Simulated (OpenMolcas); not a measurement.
**Nb²⁺ among point charges: CASSCF levels and susceptibility**

Aim: the splitting of the states of Nb²⁺ in the field of 4 point charges, its lowest levels with spin-orbit coupling and its magnetic susceptibility.

The numbers are computed with OpenMolcas 26.06 (state-averaged CASSCF, spin-orbit coupling by RASSI with atomic mean-field integrals), except any that are marked as measured or tabulated.

1 further run of the same task is left out (it didn't finish).

## (1) What is computed

```
Species                           : Nb²⁺ (niobium, Z = 41, 39 electrons)
Basis                             : ANO-RCC-VDZP [6s5p3d1f], 43 functions
Scalar Hamiltonian                : DKH2, point nucleus
Inactive shells                   : 1s 2s 2p 3s 3p 3d 4s 4p
Active space                      : 3 electrons in 5 orbitals (4d)
Some configurations of this space : 4d3
Orbitals                          : optimised for each spin and parity, averaged over all roots
```

The outer shells:

4d3
```
4d [↑ ][↑ ][↑ ][  ][  ]
```

The ion sits among 4 point charges of -2.5 e arranged as a tetrahedron (Td), 2.07 Å from the ion. The active orbitals were held to one l.

Each step is its own input file, run in one work folder so that later steps find the files of earlier ones. Labels, J, g values, rates, χT and fits are worked out afterwards by a script from the matrices that RASSI stores.

## (2) One- and two-electron integrals

Input file a.inp:

```
&GATEWAY
Coord
1

Nb 0.0 0.0 0.0
Basis=ANO-RCC-VDZP
Group=NoSym
NoMove
AngMom=0.0 0.0 0.0
AMFI
XField
4 Angstrom 0
1.195115 1.195115 1.195115 -2.500000
1.195115 -1.195115 -1.195115 -2.500000
-1.195115 1.195115 -1.195115 -2.500000
-1.195115 -1.195115 1.195115 -2.500000
&SEWARD
```

Started as:

```bash
$ OMP_NUM_THREADS=1 MOLCAS_MEM=1689 MOLCAS_PROJECT=a pymolcas a.inp > a.log
```

The program printed:

```text
Basis set label: NB.ANO-RCC...6S5P3D1F.

      Electronic valence basis set:
      ------------------
      Associated Effective Charge  41.000000 au
      Associated Actual Charge     41.000000 au
      Nuclear Model: Point charge

      Shell  nPrim  nBasis  Cartesian Spherical Contaminant
         s      21       6        X
         p      18       5        X
         d      13       3                 X
         f       6       1                 X
                  Relativistic Douglas-Kroll-Hess integrals:
                    - DKH order of Hamiltonian: 2
                    - DKH order of Properties : 0
                  Atomic mean-field integrals
```

## (3) CASSCF: quartets, 10 roots

Input file a.inp:

```
&RASSCF
FileOrb=start.orb
Symmetry=1
Spin=4
nActEl=3 0 0
Inactive=18
Ras2=5
CIRoot=10 10 1
SDav=10
CIMx=300
Iter=120 100
PrWF=0.3
OrbListing=Nothing
MaxOrb=0
SupSym
1
15 10 11 12 13 14 19 20 21 22 23 32 33 34 35 36
>>> COPY $Project.JobIph JOB001
```

start.orb holds the contracted functions of the basis, ordered by shell, or the orbitals of the step before.

The program printed:

```text
Wave function specifications:
      -----------------------------

      Number of closed shell electrons          36
      Number of electrons in active shells       3
      Max number of holes in RAS1 space          0
      Max nr of electrons in RAS3 space          0
      Number of inactive orbitals               18
      Number of active orbitals                  5
      Number of secondary orbitals              20
      Spin quantum number                      1.5
      State symmetry                             1
Orbital specifications:
      -----------------------

      Symmetry species                           1
                                                 a
      Frozen orbitals                            0
      Inactive orbitals                         18
      Active orbitals                            5
      RAS1 orbitals                              0
      RAS2 orbitals                              5
      RAS3 orbitals                              0
      Secondary orbitals                        20
      Deleted orbitals                           0
      Number of basis functions                 43
      Number of CSFs                            10
      Number of root(s) required                10
      Iter CI   SX   CI       RASSCF       Energy    max ROT     max BLB   max BLB  Level Ln srch  Step   QN
          iter iter root      energy       change     param      element    value   shift minimum  type update
 Nr of preliminary CI iterations:   1
      Total energies have been shifted. Add                -3000.00 au
        1   1    6    0  -821.21715345    0.00E+00   1.03E-01*  18  31 1 -8.63E-02*  0.18   0.00    SX    NO
        2   1    6    0  -821.23731667   -2.02E-02*  5.29E-02   18  31 1  2.66E-02*  0.19   0.00    SX    NO
        3   1    6    0  -821.23985964   -2.54E-03*  1.37E-02   18  31 1 -9.13E-03*  0.17   0.00    SX    NO
        4   1    5    0  -821.24021753   -3.58E-04*  7.65E-03   16  29 1  2.52E-03*  0.17   0.00    SX    NO
        5   1    5    0  -821.24026986   -5.23E-05*  3.04E-03   18  31 1 -1.22E-03*  0.17   1.19    QN   YES
        6   1    4    0  -821.24027905   -9.19E-06*  1.10E-04   18  31 1 -1.29E-04*  0.17   1.04    QN   YES
        7   1    4    0  -821.24027907   -2.41E-08*  1.08E-05   18  40 1  1.62E-05   0.17   1.09    QN   YES
        8   1    3    0  -821.24027907   -6.05E-10   4.09E-06   18  28 1  1.21E-06   0.17   1.17    QN   YES
      Convergence after  8 iterations
        9   1    3    0  -821.24027907   -1.82E-11   4.09E-06   18  40 1 -3.26E-07   0.17   1.17    QN   YES
      Natural orbitals and occupation numbers for root  1
      sym 1:   0.982758   0.017242   0.982758   0.017242   1.000000
      Natural orbitals and occupation numbers for root  2
      sym 1:   0.016675   0.016675   1.000000   0.983325   0.983325
      Natural orbitals and occupation numbers for root  3
      sym 1:   0.020220   0.979780   1.000000   0.020220   0.979780
::    RASSCF root number  1 Total energy:  -3821.29817133
::    RASSCF root number  2 Total energy:  -3821.29817133
::    RASSCF root number  3 Total energy:  -3821.29817133
::    RASSCF root number  4 Total energy:  -3821.24145832
::    RASSCF root number  5 Total energy:  -3821.24145832
::    RASSCF root number  6 Total energy:  -3821.24145832
::    RASSCF root number  7 Total energy:  -3821.20437317
::    RASSCF root number  8 Total energy:  -3821.20437317
::    RASSCF root number  9 Total energy:  -3821.20437317
::    RASSCF root number 10 Total energy:  -3821.17078227
```

## (4) CASSCF: doublets, 40 roots

Input file a.inp:

```
&RASSCF
FileOrb=start.orb
Symmetry=1
Spin=2
nActEl=3 0 0
Inactive=18
Ras2=5
CIRoot=40 40 1
SDav=40
CIMx=300
Iter=120 100
PrWF=0.3
OrbListing=Nothing
MaxOrb=0
SupSym
1
15 10 11 12 13 14 19 20 21 22 23 32 33 34 35 36
>>> COPY $Project.JobIph JOB002
```

Started as:

```bash
$ OMP_NUM_THREADS=1 MOLCAS_MEM=1689 MOLCAS_PROJECT=a pymolcas a.inp > a.log
```

The program printed:

```text
Wave function specifications:
      -----------------------------

      Number of closed shell electrons          36
      Number of electrons in active shells       3
      Max number of holes in RAS1 space          0
      Max nr of electrons in RAS3 space          0
      Number of inactive orbitals               18
      Number of active orbitals                  5
      Number of secondary orbitals              20
      Spin quantum number                      0.5
      State symmetry                             1
Orbital specifications:
      -----------------------

      Symmetry species                           1
                                                 a
      Frozen orbitals                            0
      Inactive orbitals                         18
      Active orbitals                            5
      RAS1 orbitals                              0
      RAS2 orbitals                              5
      RAS3 orbitals                              0
      Secondary orbitals                        20
      Deleted orbitals                           0
      Number of basis functions                 43
      Number of CSFs                            40
      Number of root(s) required                40
      Iter CI   SX   CI       RASSCF       Energy    max ROT     max BLB   max BLB  Level Ln srch  Step   QN
          iter iter root      energy       change     param      element    value   shift minimum  type update
 Nr of preliminary CI iterations:   1
      Total energies have been shifted. Add                -3000.00 au
        1   1    4    0  -821.17375490    0.00E+00  -1.99E-02   22  35 1 -7.10E-03*  0.15   0.00    SX    NO
        2   1    6    0  -821.17443427   -6.79E-04*  4.12E-03   18  29 1 -9.16E-03*  0.15   0.00    SX    NO
        3   1    5    0  -821.17449915   -6.49E-05*  2.10E-03   13  34 1  1.26E-03*  0.15   0.00    SX    NO
        4   1    5    0  -821.17450655   -7.41E-06*  6.65E-04   18  29 1 -1.05E-03*  0.15   0.00    SX    NO
        5   1    4    0  -821.17450748   -9.22E-07*  1.91E-04   18  29 1  2.33E-04*  0.15   0.77    QN   YES
        6   1    4    0  -821.17450761   -1.39E-07*  4.12E-05   18  26 1  1.63E-05   0.15   1.08    QN   YES
        7   1    3    0  -821.17450762   -3.06E-09   6.14E-06   18  29 1 -5.24E-06   0.15   1.15    QN   YES
      Convergence after  7 iterations
        8   1    3    0  -821.17450762   -9.96E-11   6.14E-06   16  40 1 -2.78E-07   0.15   1.15    QN   YES
      Natural orbitals and occupation numbers for root  1
      sym 1:   0.006345   0.019440   0.998697   0.013945   1.961572
      Natural orbitals and occupation numbers for root  2
      sym 1:   0.020142   0.007047   1.961572   0.012542   0.998697
      Natural orbitals and occupation numbers for root  3
      sym 1:   0.019863   0.982541   0.209527   0.019993   1.768077
::    RASSCF root number  1 Total energy:  -3821.30297659
::    RASSCF root number  2 Total energy:  -3821.30297659
::    RASSCF root number  3 Total energy:  -3821.25299813
::    RASSCF root number  4 Total energy:  -3821.25299813
::    RASSCF root number  5 Total energy:  -3821.25299813
::    RASSCF root number  6 Total energy:  -3821.25174860
::    RASSCF root number  7 Total energy:  -3821.25174860
::    RASSCF root number  8 Total energy:  -3821.25174860
::    RASSCF root number  9 Total energy:  -3821.23626644
::    RASSCF root number 10 Total energy:  -3821.23626644
::    RASSCF root number 11 Total energy:  -3821.23626644
::    RASSCF root number 12 Total energy:  -3821.20558358
::    RASSCF root number 13 Total energy:  -3821.20558358
::    RASSCF root number 14 Total energy:  -3821.20558358
::    RASSCF root number 15 Total energy:  -3821.19248580
::    RASSCF root number 16 Total energy:  -3821.18291477
::    RASSCF root number 17 Total energy:  -3821.18291477
::    RASSCF root number 18 Total energy:  -3821.18291477
::    RASSCF root number 19 Total energy:  -3821.17522424
::    RASSCF root number 20 Total energy:  -3821.17522424
::    RASSCF root number 21 Total energy:  -3821.17230749
::    RASSCF root number 22 Total energy:  -3821.17230749
::    RASSCF root number 23 Total energy:  -3821.17230749
::    RASSCF root number 24 Total energy:  -3821.16126697
::    RASSCF root number 25 Total energy:  -3821.16126697
::    RASSCF root number 26 Total energy:  -3821.16126697
::    RASSCF root number 27 Total energy:  -3821.15663268
::    RASSCF root number 28 Total energy:  -3821.15663268
::    RASSCF root number 29 Total energy:  -3821.15663268
::    RASSCF root number 30 Total energy:  -3821.13735601
```

(Continued in part 2 of 2.)

Run time: the OpenMolcas run behind this needed 6.7 s on one thread (processor not recorded).
